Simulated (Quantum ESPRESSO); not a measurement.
Crystal: Ta3Ru.

```
Ta Ru
1.0
     0.00000    3.21829    3.21829
     3.21829    0.00000    3.21829
     3.21829    3.21829    0.00000
Ta Ru
3 1
Direct
  0.25598 0.25277 0.23044
  0.75598 0.75277 0.73044
  0.50598 0.50277 0.48044
  0.98205 0.99168 0.05869
```

The cell comes from a database or a generator and needn't be the stable form of this composition.

| Quantity | Value |
| --- | --- |
| Program | Quantum ESPRESSO 7.5 |
| Task | relaxation of the atoms |
| Functional | revPBE |
| Dispersion | D3 |
| Potentials or basis | GBRV 1.5 LDA |
| Cutoff | 612 eV |
| Density cutoff | 4898 eV |
| k mesh | 3 × 3 × 3 |
| Occupations | cold, width 0.136 eV |
| Spin | no spin polarisation |

At the start: volume 16.67 Å³/atom.

**Question.** Where does the relaxation end?

**Answer.** Over 5 steps the energy falls by 108.1 meV/atom; space group Fm-3m (No. 225, to 0.05 Å).

The path:
| step | energy change (eV) | largest force (eV/Å) |
| --- | --- | --- |
| 1 | 0.0000 | 2.6672 |
| 2 | -0.4226 | 0.3721 |
| 3 | -0.4320 | 0.0647 |
| 4 | -0.4322 | 0.0202 |
| 5 | -0.4322 | 0.0016 |

Final structure:
```cif
data_structure
_symmetry_space_group_name_H-M 'P 1'
_symmetry_Int_Tables_number 1
_cell_length_a 4.5513
_cell_length_b 4.5513
_cell_length_c 4.5513
_cell_angle_alpha 60.000
_cell_angle_beta 60.000
_cell_angle_gamma 60.000
_cell_volume 66.67
loop_
_atom_site_label
_atom_site_type_symbol
_atom_site_fract_x
_atom_site_fract_y
_atom_site_fract_z
_atom_site_occupancy
Ta1 Ta 0.25000 0.24999 0.25000 1
Ta2 Ta 0.75000 0.74999 0.75000 1
Ta3 Ta 0.50000 0.49999 0.50001 1
Ru1 Ru 0.00000 0.00003 0.99999 1
```

Caveat: the k mesh is coarse (spacing up to 0.56 Å⁻¹), so the values aren't converged; the potentials were made for another functional, which shifts forces and pressure; pairwise dispersion overbinds metals, which lowers pressure and volume.

Run time: the revPBE+D3 relaxation behind this (4 atoms in its input) took 7.2 min (wall time) on one thread of AMD EPYC 7R13 (Zen 3). The host was shared with other jobs, which can slow a run.
